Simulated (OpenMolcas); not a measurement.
**Ni³⁺ among point charges: CASSCF and CASPT2 levels and susceptibility**

Aim: the splitting of the states of Ni³⁺ in the field of 6 point charges, its lowest levels with spin-orbit coupling and its magnetic susceptibility.

The numbers are computed with OpenMolcas 26.06 (state-averaged CASSCF and CASPT2, spin-orbit coupling by RASSI with atomic mean-field integrals), except any that are marked as measured or tabulated.

## Step 1: Starting point

| Item | Value |
| --- | --- |
| Species | Ni³⁺ (nickel, Z = 28, 25 electrons) |
| Basis | ANO-RCC-VTZP [6s5p3d2f1g], 59 functions |
| Scalar Hamiltonian | DKH2, point nucleus |
| Inactive shells | 1s 2s 2p 3s 3p |
| Active space | 7 electrons in 5 orbitals (3d) |
| Some configurations of this space | 3d⁷ |
| Orbitals | optimised for each spin and parity, averaged over all roots |

The outer shells:

3d7
```
3d [↑↓][↑↓][↑ ][↑ ][↑ ]
```

The ion sits among 6 point charges of -1.3 e arranged as a trigonal antiprism (D3d), 1.95 Å from the ion, with a polar angle of 60.8° against the regular 54.74°.

Each step is its own input file, run in one work folder so that later steps find the files of earlier ones. Labels, J, g values, rates, χT and fits are worked out afterwards by a script from the matrices that RASSI stores. The input lists half of the charges; inversion (Group=XYZ) makes the rest.

## Step 2: Basis and integrals

Input file a.inp:

```
&GATEWAY
Coord
1

Ni 0.0 0.0 0.0
Basis=ANO-RCC-VTZP
Group=XYZ
NoMove
AngMom=0.0 0.0 0.0
AMFI
XField
3 Angstrom 0
0.000000 1.701476 0.952618 -1.300000
1.473521 -0.850738 0.952618 -1.300000
1.473521 0.850738 -0.952618 -1.300000
&SEWARD
```

Started as:

```console
> OMP_NUM_THREADS=1 MOLCAS_MEM=1689 MOLCAS_PROJECT=a pymolcas a.inp > a.log
```

Output:

```text
Basis set label: NI.ANO-RCC...6S5P3D2F1G.

      Electronic valence basis set:
      ------------------
      Associated Effective Charge  28.000000 au
      Associated Actual Charge     28.000000 au
      Nuclear Model: Point charge

      Shell  nPrim  nBasis  Cartesian Spherical Contaminant
         s      21       6        X
         p      15       5        X
         d      10       3                 X
         f       6       2                 X
         g       4       1                 X
                  Relativistic Douglas-Kroll-Hess integrals:
                    - DKH order of Hamiltonian: 2
                    - DKH order of Properties : 0
                  Atomic mean-field integrals
```

## Step 3: Reference wave functions, quartets of even parity, 10 roots

Input file a.inp:

```
&RASSCF
FileOrb=start.orb
Symmetry=1
Spin=4
nActEl=7 0 0
Inactive=3 6
Ras2=5 0
CIRoot=10 10 1
SDav=10
CIMx=300
Iter=120 100
PrWF=0.3
OrbListing=Nothing
MaxOrb=0
>>> COPY $Project.JobIph JOB001
```

start.orb holds the contracted functions of the basis, ordered by shell, or the orbitals of the step before.

Output, cut to the lines that bear on the results:

```text
[...]
      Number of active orbitals                  5
[...]
      Spin quantum number                      1.5
[...]
      Active orbitals                            5   0
[...]
      Number of CSFs                            10
      Number of root(s) required                10
[...]
      Convergence after  9 iterations
[...]
      Natural orbitals and occupation numbers for root  1
      sym 1:   1.005689   1.005689   1.000000   1.994311   1.994311
      Natural orbitals and occupation numbers for root  2
      sym 1:   1.896929   1.896929   1.000000   1.103071   1.103071
      Natural orbitals and occupation numbers for root  3
      sym 1:   1.103071   1.000000   1.896929   1.103071   1.896929
::    RASSCF root number  1 Total energy:  -1523.36983984
::    RASSCF root number  2 Total energy:  -1523.36939602
::    RASSCF root number  3 Total energy:  -1523.36939601
[...]
::    RASSCF root number  7 Total energy:  -1523.35462136
::    RASSCF root number  8 Total energy:  -1523.27028814
::    RASSCF root number  9 Total energy:  -1523.27028814
::    RASSCF root number 10 Total energy:  -1523.25645679
```

## Step 4: Reference wave functions, doublets of even parity, 40 roots

Input file a.inp:

```
&RASSCF
FileOrb=start.orb
Symmetry=1
Spin=2
nActEl=7 0 0
Inactive=3 6
Ras2=5 0
CIRoot=40 40 1
SDav=40
CIMx=300
Iter=120 100
PrWF=0.3
OrbListing=Nothing
MaxOrb=0
>>> COPY $Project.JobIph JOB002
```

Output, cut to the lines that bear on the results:

```text
[...]
      Number of active orbitals                  5
[...]
      Spin quantum number                      0.5
[...]
      Active orbitals                            5   0
[...]
      Number of CSFs                            40
      Number of root(s) required                40
[...]
      Convergence after  7 iterations
[...]
      Natural orbitals and occupation numbers for root  1
      sym 1:   1.067428   1.607524   1.241434   1.535381   1.548233
      Natural orbitals and occupation numbers for root  2
      sym 1:   1.244422   1.602171   1.558861   1.065225   1.529321
      Natural orbitals and occupation numbers for root  3
      sym 1:   1.044781   1.551233   1.571615   1.194925   1.637447
::    RASSCF root number  1 Total energy:  -1523.26879742
::    RASSCF root number  2 Total energy:  -1523.26879742
::    RASSCF root number  3 Total energy:  -1523.26708948
[...]
::    RASSCF root number 27 Total energy:  -1523.21721300
::    RASSCF root number 28 Total energy:  -1523.21721300
::    RASSCF root number 29 Total energy:  -1523.13770357
::    RASSCF root number 30 Total energy:  -1523.13760034
```

## Step 5: RASSI: spin-orbit coupling between the states

Input file a.inp:

```
&RASSI
NrOfJobIphs=2 10 40
1 2 3 4 5 6 7 8 9 10
1 2 3 4 5 6 7 8 9 10 11 12 13 14 15 16 17 18 19 20 21 22 23 24 25 26 27
28 29 30 31 32 33 34 35 36 37 38 39 40
IphNames
JOB001
JOB002
EJob
SpinOrbit
DIPRint=1.0
SOCoupling=1000.0
Subsets=2
Property=9
'ANGMOM' 1 'ANGMOM' 2 'ANGMOM' 3 'MLTPL  1' 1 'MLTPL  1' 2 'MLTPL  1' 3
'AMFI' 1 'AMFI' 2 'AMFI' 3
SOProperty=3
'ANGMOM' 1 'ANGMOM' 2 'ANGMOM' 3
```

Output, cut to the lines that bear on the results:

```text
SPIN-FREE ENERGIES:
  (Shifted by EMIN (a.u.) =      -1523.3698398375)
 SF State       Relative EMIN(au)   Rel lowest level(eV)    D:o, cm**(-1)      L_eff
     1             0.0000000000        0.0000000000              0.0000         3.0
     2             0.0004438190        0.0120769313             97.4070         3.0
     3             0.0004438240        0.0120770658             97.4081         3.0
     4             0.0058741837        0.1598446829           1289.2343         3.0
     5             0.0058741924        0.1598449182           1289.2362         3.0
     6             0.0100493351        0.2734563399           2205.5741         3.0
     7             0.0152184812        0.4141159705           3340.0706         3.0
     8             0.0995516962        2.7089396579          21849.0718         1.0
     9             0.0995516962        2.7089396579          21849.0718         1.0
    11             0.1010424173        2.7495042437          22176.2473         4.0
[...]
Eigenvalues of complex Hamiltonian:
   -----------------------------------
  (Shifted by EMIN (a.u.) =      -1523.3698398375)
 SO State       Relative EMIN(au)   Rel lowest level(eV)    D:o, cm**(-1)     J-value
     1            -0.0045799707        0.0000000000              0.0000         4.0
     2            -0.0045799707        0.0000000000              0.0000         4.0
     3            -0.0035016012        0.0293439303            236.6748         3.9
     4            -0.0035016012        0.0293439303            236.6748         3.9
     5            -0.0024974062        0.0566694667            457.0701         3.4
     6            -0.0024974062        0.0566694667            457.0701         3.4
     7            -0.0010556454        0.0959017769            773.5000         3.4
     8            -0.0010556454        0.0959017769            773.5000         3.4
     9             0.0005398317        0.1393169223           1123.6668         2.7
    10             0.0005398317        0.1393169223           1123.6668         2.7
    11             0.0021576908        0.1833411090           1478.7458         2.7
[...]
```

These steps: 8.8 s of run time, 1 thread of Arm Neoverse V2, shared host.

Spin-free states, with their symmetry labels:

```
state  degeneracy  E (cm-1)  free-ion L (%)
  4A2           1         0         F (100)
   4E           2        97          F (99)
   4E           2      1289         F (100)
  4A1           1      2206         F (100)
  4A2           1      3340         F (100)
   4E           2     21849          P (99)
   2E           2     22176          G (96)
   2E           2     22551          G (93)
  2A2           1     22620          G (97)
  2A1           1     22678          G (98)
   2E           2     23041          G (97)
  2A1           1     23363         G (100)
  4A2           1     24885         P (100)
   2E           2     28023          H (95)
   2E           2     28874          H (57)
  2A2           1     29217          P (77)
  2A1           1     30231          H (87)
   2E           2     30329          H (45)
  2A2           1     30434          H (85)
   2E           2     30867          H (93)
   2E           2     31434          H (90)
  2A2           1     31832          H (88)
  2A1           1     32362          D (89)
   2E           2     32964          D (80)
```

With spin-orbit coupling:

```csv
E (cm-1),Degeneracy,Label,2S+1,g
0.0,2,E1/2,4,2.18 6.05 6.05
236.7,2,E3/2,4,0.00 0.00 4.71
457.1,2,E1/2,4,0.48 4.65 4.65
773.5,2,E1/2,4,0.61 3.31 3.31
1124,2,E3/2,4,0.00 0.00 5.76
1479,2,E1/2,4,0.42 0.87 0.87
2272,2,E1/2,4,0.71 0.71 4.47
2335,2,E1/2,4,1.16 1.16 4.79
2515,2,E3/2,4,0.00 0.00 4.14
2931,2,E1/2,4,0.08 0.08 1.22
3015,2,E3/2,4,0.00 0.00 6.04
3337,2,E1/2,4,2.14 2.72 2.72
4655,2,E1/2,4,0.02 2.36 2.36
4932,2,E3/2,4,0.00 0.00 1.54
22440,2,E1/2,4,0.00 0.00 7.99
22521,2,E3/2,2,0.00 0.00 6.05
22606,2,E3/2,4,0.00 0.00 4.53
22751,2,E1/2,4,0.06 1.04 1.04
22981,2,E1/2,2,0.18 2.47 2.47
23032,2,E1/2,2,2.76 3.55 3.55
23044,2,E1/2,4,2.84 2.87 2.87
23314,2,E3/2,2,0.00 0.00 3.40
23684,2,E1/2,2,1.34 4.47 4.47
23901,2,E1/2,2,1.16 1.16 5.33
```

The table of states holds 24 of 33 computed; the rest, higher up, is left out. Principal g values are given for doublets only; a zero marks a field direction without first-order Zeeman splitting.

Powder χT (cm³ K/mol): 2.47 at 2 K, 2.51 at 5 K, 2.59 at 10 K, 2.73 at 20 K, 3.17 at 50 K, 3.79 at 100 K, 4.20 at 150 K, 4.44 at 200 K, 4.59 at 250 K, 4.69 at 300 K.

Orbitals of the lowest block (energies include the constant potential of the surroundings):

```
shell     space  energy (hartree)  mean occupation  ⟨r²⟩ (bohr²)
   1s  inactive         -308.1455            2.000       0.00389
   2s  inactive          -38.0081            2.000        0.0700
   2p  inactive          -32.4713            6.000        0.0566
   3s  inactive           -4.3384            2.000         0.624
   3p  inactive           -2.6290            6.000         0.698
   3d      RAS2                              7.000         0.987
```

## Step 6: CASPT2: IPEA 0.25, imaginary shift 0.1 (closed shells correlated: 3s 3p)

Input file a.inp:

```
>>> COPY JOB001 $Project.JobIph
&CASPT2
Multistate=10 1 2 3 4 5 6 7 8 9 10
NoMult
Frozen=2 3
IPEA=0.25
Imaginary=0.1
MaxIter=60
WThr=0.0 0.3 0.05
PrWF=0.5
NoMix
>>> COPY JOB002 $Project.JobIph
&CASPT2
Multistate=40 1 2 3 4 5 6 7 8 9 10 11 12 13 14 15 16 17 18 19 20 21 22
23 24 25 26 27 28 29 30 31 32 33 34 35 36 37 38 39 40
NoMult
Frozen=2 3
IPEA=0.25
Imaginary=0.1
MaxIter=60
WThr=0.0 0.3 0.05
PrWF=0.5
NoMix
```

Output:

```text
Orbital specifications:
      -----------------------

      Symmetry species                           1   2
                                                ag  au
      Frozen orbitals                            2   3
      Inactive orbitals                          1   3
      Active orbitals                            5   0
      Secondary orbitals                        22  23
      Deleted orbitals                           0   0
      Number of basis functions                 30  29
Type of calculation                        SS-CASPT2
      Fock operator                              state-specific
      IPEA shift                                 0.25
      Real shift                                 0.00
      Imaginary shift                            0.10
      The input orbitals will be transformed to quasi-canonical
Reference energy:       -1523.3698398375
      E2 (Non-variational):      -0.5295103936
      Shift correction:          -0.0000657039
      E2 (Variational):          -0.5295760975
      Total energy:           -1523.8994159350
      Residual norm:              0.0000003134
      Reference weight:           0.95196
      Contributions to the CASPT2 correlation energy
      Active & Virtual Only:         -0.1853336924
      One Inactive Excited:          -0.2538416140
      Two Inactive Excited:          -0.0903350872
Reference energy:       -1523.3693960185
      E2 (Non-variational):      -0.5310776933
      Shift correction:          -0.0000671555
      E2 (Variational):          -0.5311448488
      Total energy:           -1523.9005408672
      Residual norm:              0.0000002432
      Reference weight:           0.95153
      Contributions to the CASPT2 correlation energy
      Active & Virtual Only:         -0.1863222377
      One Inactive Excited:          -0.2542339927
      Two Inactive Excited:          -0.0905214629
::    CASPT2 Root  1     Total energy:  -1523.89941593
::    CASPT2 Root  2     Total energy:  -1523.90054087
::    CASPT2 Root  3     Total energy:  -1523.90062591
::    CASPT2 Root  4     Total energy:  -1523.89529132
::    CASPT2 Root  5     Total energy:  -1523.89524846
::    CASPT2 Root  6     Total energy:  -1523.89276219
::    CASPT2 Root  7     Total energy:  -1523.88338857
::    CASPT2 Root  8     Total energy:  -1523.81939665
::    CASPT2 Root  9     Total energy:  -1523.81951878
::    CASPT2 Root 10     Total energy:  -1523.80368971
Orbital specifications:
      -----------------------

      Symmetry species                           1   2
                                                ag  au
      Frozen orbitals                            2   3
      Inactive orbitals                          1   3
      Active orbitals                            5   0
      Secondary orbitals                        22  23
      Deleted orbitals                           0   0
      Number of basis functions                 30  29
Type of calculation                        SS-CASPT2
      Fock operator                              state-specific
      IPEA shift                                 0.25
      Real shift                                 0.00
      Imaginary shift                            0.10
      The input orbitals will be transformed to quasi-canonical
Reference energy:       -1523.2687974202
      E2 (Non-variational):      -0.5430545999
      Shift correction:          -0.0000687710
      E2 (Variational):          -0.5431233709
      Total energy:           -1523.8119207911
      Residual norm:              0.0000000946
      Reference weight:           0.94985
      Contributions to the CASPT2 correlation energy
      Active & Virtual Only:         -0.1922408849
      One Inactive Excited:          -0.2583765524
      Two Inactive Excited:          -0.0924371626
Reference energy:       -1523.2687974182
      E2 (Non-variational):      -0.5429806535
      Shift correction:          -0.0000686821
      E2 (Variational):          -0.5430493356
      Total energy:           -1523.8118467539
      Residual norm:              0.0000000942
      Reference weight:           0.94988
      Contributions to the CASPT2 correlation energy
      Active & Virtual Only:         -0.1922363320
      One Inactive Excited:          -0.2583196972
      Two Inactive Excited:          -0.0924246243
::    CASPT2 Root  1     Total energy:  -1523.81192079
::    CASPT2 Root  2     Total energy:  -1523.81184675
::    CASPT2 Root  3     Total energy:  -1523.80993150
::    CASPT2 Root  4     Total energy:  -1523.80992869
::    CASPT2 Root  5     Total energy:  -1523.80998614
::    CASPT2 Root  6     Total energy:  -1523.81022546
::    CASPT2 Root  7     Total energy:  -1523.80806698
::    CASPT2 Root  8     Total energy:  -1523.80807872
::    CASPT2 Root  9     Total energy:  -1523.80641761
::    CASPT2 Root 10     Total energy:  -1523.78447591
::    CASPT2 Root 11     Total energy:  -1523.78447856
::    CASPT2 Root 12     Total energy:  -1523.78752649
::    CASPT2 Root 13     Total energy:  -1523.78757567
::    CASPT2 Root 14     Total energy:  -1523.79265200
::    CASPT2 Root 15     Total energy:  -1523.77661781
::    CASPT2 Root 16     Total energy:  -1523.78239942
::    CASPT2 Root 17     Total energy:  -1523.78235916
::    CASPT2 Root 18     Total energy:  -1523.77751403
::    CASPT2 Root 19     Total energy:  -1523.77301238
::    CASPT2 Root 20     Total energy:  -1523.77302512
::    CASPT2 Root 21     Total energy:  -1523.76910375
::    CASPT2 Root 22     Total energy:  -1523.76907133
::    CASPT2 Root 23     Total energy:  -1523.76753811
::    CASPT2 Root 24     Total energy:  -1523.77402379
::    CASPT2 Root 25     Total energy:  -1523.77256609
::    CASPT2 Root 26     Total energy:  -1523.77239952
::    CASPT2 Root 27     Total energy:  -1523.76929184
::    CASPT2 Root 28     Total energy:  -1523.76930874
::    CASPT2 Root 29     Total energy:  -1523.70185266
::    CASPT2 Root 30     Total energy:  -1523.70175284
```

This run: 4.9 s of run time, 1 thread of Arm Neoverse V2, shared host.

SS-CASPT2: lowest energy less the reference's lowest, -0.5307 hartree; reference weights 0.944 to 0.952.

States without spin-orbit coupling:

```
state  degeneracy  E (cm-1)  free-ion L (%)
   4E           2         0          F (99)
  4A2           1       256         F (100)
   4E           2      1166         F (100)
  4A1           1      1717         F (100)
  4A2           1      3774         F (100)
   4E           2     17805          P (99)
   2E           2     19467          G (96)
  2A1           1     19831          G (98)
  2A2           1     19884          G (97)
   2E           2     19896          G (93)
   2E           2     20304          G (97)
  2A1           1     20667         G (100)
  4A2           1     21266         P (100)
  2A2           1     23688          P (77)
   2E           2     24808          H (57)
   2E           2     25482          H (95)
   2E           2     25943          H (45)
  2A2           1     27011          H (85)
  2A1           1     27207          H (87)
  2A1           1     27777          D (89)
   2E           2     27997          H (93)
   2E           2     28115          D (80)
   2E           2     28813          D (90)
   2E           2     28860          H (90)
```

With spin-orbit coupling:

| E (cm-1) | Degeneracy | Label | 2S+1 | g |
| --- | --- | --- | --- | --- |
| 0 | 2 | E1/2 | 4 | 2.11 5.93 5.93 |
| 230 | 2 | E3/2 | 4 | 0.00 0.00 4.05 |
| 310 | 2 | E1/2 | 4 | 0.00 4.77 4.77 |
| 670 | 2 | E1/2 | 4 | 0.29 3.11 3.11 |
| 1100 | 2 | E3/2 | 4 | 0.00 0.00 7.19 |
| 1460 | 2 | E1/2 | 4 | 0.61 0.61 1.00 |
| 2090 | 2 | E1/2 | 4 | 1.90 3.03 3.03 |
| 2250 | 2 | E1/2 | 4 | 2.43 3.02 3.02 |
| 2350 | 2 | E3/2 | 4 | 0.00 0.00 3.77 |
| 2780 | 2 | E1/2 | 4 | 0.21 0.35 0.35 |
| 2800 | 2 | E3/2 | 4 | 0.00 0.00 4.01 |
| 2940 | 2 | E1/2 | 4 | 0.29 2.07 2.07 |
| 4970 | 2 | E1/2 | 4 | 0.72 2.76 2.76 |
| 5140 | 2 | E3/2 | 4 | 0.00 0.00 2.53 |
| 18370 | 2 | E1/2 | 4 | 0.00 0.00 7.99 |
| 18510 | 2 | E3/2 | 4 | 0.00 0.00 4.00 |
| 18660 | 2 | E1/2 | 4 | 0.36 1.77 1.77 |
| 18940 | 2 | E1/2 | 4 | 2.03 2.03 3.59 |
| 19830 | 2 | E3/2 | 2 | 0.00 0.00 8.51 |
| 20200 | 2 | E1/2 | 2 | 3.92 3.92 4.06 |
| 20270 | 2 | E1/2 | 2 | 2.17 3.46 3.46 |
| 20600 | 2 | E3/2 | 2 | 0.00 0.00 3.41 |
| 20940 | 2 | E1/2 | 2 | 1.17 4.50 4.50 |
| 21150 | 2 | E1/2 | 2 | 1.11 1.11 5.21 |

Powder χT (cm³ K/mol): 2.37 at 2 K, 2.42 at 5 K, 2.50 at 10 K, 2.67 at 20 K, 3.16 at 50 K, 3.86 at 100 K, 4.29 at 150 K, 4.53 at 200 K, 4.67 at 250 K, 4.75 at 300 K.

## Step 7: The methods side by side

A. CASSCF
B. SS-CASPT2, IPEA 0.25, imaginary shift 0.1 (closed shells correlated: 3s 3p)

```
method  ground state  first state of that spin (cm-1)  first gap with spin-orbit (cm-1)  χT at 300 K
     A           4A2                         4E 97.41                             236.7         4.69
     B            4E                        4A2 256.2                             231.4         4.75
```

## Step 8: Results

```
                                            quantity                                                                        value
                                              method  SS-CASPT2, IPEA 0.25, imaginary shift 0.1 (closed shells correlated: 3s 3p)
                              spin-free ground state                                               4E, 2-fold in its orbital part
first state of the same spin within the active space                                                              4A2 at 256 cm⁻¹
                                        lowest level                                            2-fold E1/2, g = 2.11, 5.93, 5.93
                                          next level                                                                   231.4 cm⁻¹
                                         χT at 300 K                                                               4.75 cm³ K/mol
                           effective moment at 300 K                                                                      6.17 μB
```

Cost by method:

```
                                              method  time of its own steps  time with the reference
                                           A. CASSCF                  8.8 s                    8.8 s
B. SS-CASPT2, IPEA 0.25, imaginary shift 0.1, +3s 3p                  4.9 s                     14 s
```

Times are of one thread on a shared host.

**Reading.** The spin-free ground state (4E) comes to 99 % from free-ion F terms and keeps the highest spin of the shell. χT at 300 K is 4.75, against 1.88 cm³ K/mol for the spin alone, so orbital moment adds to it. An active space of the d shell alone favours high spin; real ions in strong fields can be low spin. CASPT2 does not keep the components of a term degenerate, and the means are used. The field of point charges can differ much from that of real complexes. With metal d orbitals alone active, the gaps between spin states are rough; where two lie within a few thousand cm-1, their order is open. This is an electrostatic model: the charges have no orbitals.
